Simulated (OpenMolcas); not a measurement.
# A workflow on InNH3Cl (SMILES [NH2][InH][Cl]), part 3 of 3

OpenMolcas 26.06.

## Step 6: An energy scan at MC-PDFT[tPBE](2,2)/ANO-RCC-VDZP (DKH2, RICD fitting) (run 5)

step5.input reads:

```
>>> COPY $CurrDir/step2.RasOrb $Project.RasOrb
>>> ForEach K in (1, 2, 3, 4, 5, 6, 7, 8, 9)

&gateway
 coord=$CurrDir/point$K.xyz
 basis=ANO-RCC-VDZP
 group=NoSym
 ricd

&seward

&rasscf
 fileorb=$Project.RasOrb
 spin=1
 nactel=2 0 0
 inactive=37
 ras2=2
 orblisting=Nothing

&mcpdft
 ksdft=T:PBE
>>> EndDo
```

On the command line:

```bash
$ export MOLCAS_MEM=1860
$ pymolcas step5.input > step5.log
```

The log of the run:

```text
--- Start Module: gateway ---

                                              &GATEWAY

                       available to each process: 1.9 GB of memory, 1 thread

++    Symmetry information:
      ---------------------

                    Character Table for C1

                             E
                    a        1  x, y, xy, Rz, z, xz, Ry, yz, Rx, I
--

++    Basis set information:
      ----------------------

      Basis set label: N.ANO-RCC...3S2P1D.

      Electronic valence basis set:
      ------------------
      Associated Effective Charge   7.000000 au
      Associated Actual Charge      7.000000 au
      Nuclear Model: Point charge

      Shell  nPrim  nBasis  Cartesian Spherical Contaminant
         s      14       3        X
         p       9       2        X
         d       4       1                 X

      Basis set label: IN.ANO-RCC...6S5P3D1F.

      Electronic valence basis set:
      ------------------
      Associated Effective Charge  49.000000 au
      Associated Actual Charge     49.000000 au
      Nuclear Model: Point charge

      Shell  nPrim  nBasis  Cartesian Spherical Contaminant
         s      22       6        X
         p      19       5        X
         d      13       3                 X
         f       5       1                 X

      Basis set label: CL.ANO-RCC...4S3P1D.

      Electronic valence basis set:
      ------------------
      Associated Effective Charge  17.000000 au
      Associated Actual Charge     17.000000 au
      Nuclear Model: Point charge

      Shell  nPrim  nBasis  Cartesian Spherical Contaminant
         s      17       4        X
         p      12       3        X
         d       5       1                 X

      Basis set label: H.ANO-RCC...2S1P.

      Electronic valence basis set:
      ------------------
      Associated Effective Charge   1.000000 au
      Associated Actual Charge      1.000000 au
      Nuclear Model: Point charge

      Shell  nPrim  nBasis  Cartesian Spherical Contaminant
         s       8       2        X
         p       4       1        X
--

++    Molecular structure info:
      -------------------------

                    ************************************************
                    **** Cartesian Coordinates / bohr, angstrom ****
                    ************************************************

     Center  Label                x              y              z                     x              y              z
        1      N1              -1.587160       0.348008      -0.795715             -0.839889       0.184158      -0.421074
        2      IN2              1.496852       0.280813       0.619641              0.792100       0.148600       0.327900
        3      CL3              1.872341      -3.346705       3.116536              0.990800      -1.771000       1.649200
        4      H4              -1.962460       1.431388      -2.315243             -1.038489       0.757458      -1.225174
        5      H5              -2.602699      -1.263172      -0.838611             -1.377289      -0.668442      -0.443774
        6      H6               3.888112       2.406377       0.596776              2.057500       1.273400       0.315800

                    ***************************************
                    *    InterNuclear Distances / bohr    *
                    ***************************************

               1 N1            2 IN2           3 CL3           4 H4            5 H5            6 H6
    1 N1       0.000000
    2 IN2      3.393947        0.000000
    3 CL3      6.397246        4.419770        0.000000
    4 H4       1.903557        4.680193        8.187802        0.000000
    5 H5       1.905010        4.617002        6.325368        3.138631        0.000000
    6 H6       6.012862        3.199479        6.596248        6.607544        7.593191        0.000000

                    *******************************************
                    *    InterNuclear Distances / angstrom    *
                    *******************************************

               1 N1            2 IN2           3 CL3           4 H4            5 H5            6 H6
    1 N1       0.000000
    2 IN2      1.796000        0.000000
    3 CL3      3.385277        2.338841        0.000000
    4 H4       1.007319        2.476652        4.332798        0.000000
    5 H5       1.008088        2.443212        3.347241        1.660892        0.000000
    6 H6       3.181870        1.693091        3.490584        3.496562        4.018144        0.000000

                    **************************************
                    *    Valence Bond Angles / degree    *
                    **************************************
                          Atom centers                 Phi
                      4 H4       1 N1       5 H5       110.99
--

            Nuclear Potential Energy            360.99170255 au

--- Stop Module: gateway /rc=_RC_ALL_IS_WELL_ ---
--- Module gateway spent 6 seconds ---

--- Start Module: seward ---

                                              &SEWARD

                       available to each process: 1.9 GB of memory, 1 thread

[... 134 lines left out ...]
      Convergence after 16 iterations
[... 12 lines left out ...]
      conf/sym  11     Coeff  Weight
[... 14 lines left out ...]
      RASSCF energy for state  1                  -6394.28931737
[... 42 lines left out ...]
      Dipole Moment (debye):
[... 130 lines left out ...]
      Wave function energy weight                0.00
[... 255 lines left out ...]
      Nuclear repulsion energy =  348.33349635
[... 90 lines left out ...]
      printout of CI-coefficients larger than  0.05 for root  1
[... 9 lines left out ...]
      *                                                    Final results                                                     *
[... 19 lines left out ...]
::    RASSCF root number  1 Total energy:  -6394.31420384
[... 104 lines left out ...]
      Spin density orbitals for root   1 are written to the SPDORB.1 file
[... 117 lines left out ...]
      Total MCPDFT energy for state   1                                 -6397.38431110
[... 273 lines left out ...]
      Convergence after 17 iterations
[... 12 lines left out ...]
      conf/sym  11     Coeff  Weight
[... 14 lines left out ...]
      RASSCF energy for state  1                  -6394.30494594
[... 42 lines left out ...]
      Dipole Moment (debye):
[... 130 lines left out ...]
      Wave function energy weight                0.00
[... 255 lines left out ...]
      Nuclear repulsion energy =  324.71446344
[... 90 lines left out ...]
      printout of CI-coefficients larger than  0.05 for root  1
[... 9 lines left out ...]
      *                                                    Final results                                                     *
[... 19 lines left out ...]
::    RASSCF root number  1 Total energy:  -6394.27174775
[... 105 lines left out ...]
      Spin density orbitals for root   1 are written to the SPDORB.1 file
[... 117 lines left out ...]
      Total MCPDFT energy for state   1                                 -6397.33825655
[... 273 lines left out ...]
      Convergence after 20 iterations
[... 12 lines left out ...]
      conf/sym  11     Coeff  Weight
[... 14 lines left out ...]
      RASSCF energy for state  1                  -6394.23314255
[... 42 lines left out ...]
      Dipole Moment (debye):
[... 131 lines left out ...]
      Wave function energy weight                0.00
[... 255 lines left out ...]
      Nuclear repulsion energy =  298.35917520
[... 90 lines left out ...]
      printout of CI-coefficients larger than  0.05 for root  1
[... 9 lines left out ...]
      *                                                    Final results                                                     *
[... 19 lines left out ...]
::    RASSCF root number  1 Total energy:  -6394.21921883
[... 105 lines left out ...]
      Spin density orbitals for root   1 are written to the SPDORB.1 file
[... 117 lines left out ...]
      Total MCPDFT energy for state   1                                 -6397.26608714
[... 273 lines left out ...]
      Convergence after 15 iterations
[... 12 lines left out ...]
      conf/sym  11     Coeff  Weight
[... 14 lines left out ...]
      RASSCF energy for state  1                  -6394.21883595
[... 42 lines left out ...]
      Dipole Moment (debye):
[... 131 lines left out ...]
      Wave function energy weight                0.00
[... 255 lines left out ...]
      Nuclear repulsion energy =  275.69012500
[... 90 lines left out ...]
      printout of CI-coefficients larger than  0.05 for root  1
[... 9 lines left out ...]
      *                                                    Final results                                                     *
[... 19 lines left out ...]
::    RASSCF root number  1 Total energy:  -6394.21886932
[... 105 lines left out ...]
      Spin density orbitals for root   1 are written to the SPDORB.1 file
[... 117 lines left out ...]
      Total MCPDFT energy for state   1                                 -6397.26044080
[... 273 lines left out ...]
      Convergence after 11 iterations
[... 12 lines left out ...]
      conf/sym  11     Coeff  Weight
[... 14 lines left out ...]
      RASSCF energy for state  1                  -6394.21851558
[... 42 lines left out ...]
      Dipole Moment (debye):
[... 48 lines left out ...]
      NBO located      1.000 non-bonded electrons on atom IN2
      NBO located      1.000 non-bonded electrons on atom IN2
      NBO located      1.000 non-bonded electrons on atom IN2
      NBO located      1.000 non-bonded electrons on atom IN2
      NBO located      1.000 non-bonded electrons on atom IN2
      NBO located      1.000 non-bonded electrons on atom IN2
      NBO located      1.000 non-bonded electrons on atom IN2
      NBO located      1.000 non-bonded electrons on atom IN2
      NBO located      1.000 non-bonded electrons on atom IN2
      NBO located      1.000 non-bonded electrons on atom IN2
      NBO located      1.000 non-bonded electrons on atom IN2
      NBO located      1.000 non-bonded electrons on atom IN2
      NBO located      1.000 non-bonded electrons on atom IN2
      NBO located      1.015 non-bonded electrons on atom CL3
      NBO located      0.991 non-bonded electrons on atom CL3
      NBO located      1.000 non-bonded electrons on atom CL3
      NBO located      1.000 non-bonded electrons on atom CL3
      NBO located      1.000 non-bonded electrons on atom CL3
      NBO located      1.000 non-bonded electrons on atom CL3
      NBO located      1.000 non-bonded electrons on atom CL3
      The remaining    8.161 electrons are to be considered as diffuse
--

--

      Average orbitals are written to the RASORB file
      Natural orbitals for root   1 are written to the RASORB.1 file
      Spin density orbitals for root   1 are written to the SPDORB.1 file

--- Stop Module: rasscf /rc=_RC_ALL_IS_WELL_ ---
--- Module rasscf spent 4 seconds ---

--- Start Module: mcpdft ---

                                              &MCPDFT

                       available to each process: 1.9 GB of memory, 1 thread

 ###############################################################################
 ###    WARNING: Deprecation warning: KSDF should be replaced                ###
 ###    with FUNC keyword                                                    ###
 ###############################################################################

++    Wave function specifications:
      -----------------------------

      Number of closed shell electrons          74
      Number of electrons in active shells       2
      Max number of holes in RAS1 space          0
      Max nr of electrons in RAS3 space          0
      Number of inactive orbitals               37
      Number of active orbitals                  2
      Number of secondary orbitals              51
      Spin quantum number                      0.0
      State symmetry                             1
      Number of CSFs                             3
      Number of RASSCF root(s) available         1
--

++    Orbital specifications:
      -----------------------

      Symmetry species                           1
                                                 a
      Frozen orbitals                            0
      Inactive orbitals                         37
      Active orbitals                            2
      RAS1 orbitals                              0
      RAS2 orbitals                              2
      RAS3 orbitals                              0
      Secondary orbitals                        51
      Deleted orbitals                           0
      Number of basis functions                 90
--

++    MCPDFT specifications:
      ----------------------

      Cholesky decomposition                     On
      Type of calculation                        MC-PDFT
      On-Top Functional                          T:PBE
      Exchange scaling factor                    1.00
      Correlation scaling factor                 1.00
      Wave function energy weight                0.00
--

      Numerical integration parameters
      --------------------------------
      Radial quadrature type:                         MHL
      Size of radial grid:                            75
      Lebedev angular grid:                           29
      Angular grid pruned with the crowding factor:  3.00E+00
                                 and fading factor:  6.00E+00
      Screening threshold for integral computation:   1.00E-11
      Radial quadrature accuracy:                     1.00E-25
      Maximum batch size:                             128
      AO values are stored on disk

++    DFT functional specifications:
      ------------------------------
      Using Libxc version: 6.2.2
      Please cite the following reference:
      S. Lehtola, C. Steigemann, M. J.T. Oliveira, and M. A.L. Marques.,  SoftwareX 7, 1–5 (2018) doi:10.1016/j.softx.2017.11.002

      * Perdew, Burke & Ernzerhof
        - J. P. Perdew, K. Burke, and M. Ernzerhof.,  Phys. Rev. Lett. 77, 3865 (1996) doi:10.1103/PhysRevLett.77.3865
        - J. P. Perdew, K. Burke, and M. Ernzerhof.,  Phys. Rev. Lett. 78, 1396 (1997) doi:10.1103/PhysRevLett.78.1396
      * Perdew, Burke & Ernzerhof
        - J. P. Perdew, K. Burke, and M. Ernzerhof.,  Phys. Rev. Lett. 77, 3865 (1996) doi:10.1103/PhysRevLett.77.3865
        - J. P. Perdew, K. Burke, and M. Ernzerhof.,  Phys. Rev. Lett. 78, 1396 (1997) doi:10.1103/PhysRevLett.78.1396
--
   File JOBOLD not found -- use JOBIPH.
      The MO-coefficients are taken from the file:
      JOBIPH
 Reference MC-SCF energies taken from JOBIPH

++    MC-PDFT RESULTS, STATE 0001
      ---------------------------

      MCSCF reference energy                                            -6394.21851558

      Integrated total density:                                                 76.000
      Integrated alpha density before functional transformation:                38.000
      Integrated  beta density before functional transformation:                38.000
      Integrated alpha density  after functional transformation:                38.998
      Integrated  beta density  after functional transformation:                37.002
      Integrated alpha tau     before functional transformation:                 0.000
      Integrated  beta tau     before functional transformation:                 0.000
      Integrated alpha tau      after functional transformation:                 0.000
      Integrated  beta tau      after functional transformation:                 0.000
      NOTE:
      Densities after transformation are intermediate quantities
      and should not be interpreted as real spin densities

      Exchange energy scaling factor                                          1.000000
      Correlation energy scaling factor                                       1.000000

      Integrated alpha exchange energy                                      -97.276207
      Integrated beta  exchange energy                                      -96.352162
      Integrated  correlation   energy                                       -3.560274

      Nuclear Repulsion energy                                            264.15379062
      CASSCF contribution energy                                        -6200.07126900
      On-top energy                                                      -197.18864257

      Total MCPDFT energy for state   1                                 -6397.25991156
--

::    MCPDFT root number  1 Total energy:  -6397.25991156

--- Stop Module: mcpdft /rc=_RC_ALL_IS_WELL_ ---
--- Module mcpdft spent 1 second ---

>>> END FOREACH

.##################.
.# Happy landing! #.
.##################.

    Timing: Wall=164.66 User=150.26 System=13.37
```

It took 2.8 min on 1 thread of Arm Neoverse V1, shared host; peak memory 0.37 GiB.

The scan, from its lowest point:

```csv
In2–N1 (Å),energy (kJ/mol)
1.796,54.3
1.995,0.0
2.195,29.2
2.494,120.9
2.893,240.7
3.392,310.4
3.990,322.4
4.788,325.2
5.985,326.6
```

## Step 7: Outcome

What follows sums up all 3 parts.

```
                                                         quantity           value
                               run 1, HF/ANO-RCC-MB: total energy  -6394.14154 Eh
                              run 1, HF/ANO-RCC-MB: dipole moment          4.00 D
                                run 1, HF/ANO-RCC-MB: HOMO energy       -11.14 eV
                                run 1, HF/ANO-RCC-MB: LUMO energy         1.14 eV
                              run 1, HF/ANO-RCC-MB: HOMO–LUMO gap        12.28 eV
                    run 2, CASSCF(2,2)/ANO-RCC-VDZP: total energy  -6394.31421 Eh
  run 2, CASSCF(2,2)/ANO-RCC-VDZP: dipole moment (CASSCF density)          3.70 D
       run 3, CASPT2(2,2)/ANO-RCC-VDZP: lowest energy of the scan  -6395.02490 Eh
    run 4, SC-NEVPT2(2,2)/ANO-RCC-VDZP: lowest energy of the scan  -6395.02388 Eh
run 5, MC-PDFT[tPBE](2,2)/ANO-RCC-VDZP: lowest energy of the scan  -6397.38431 Eh
```
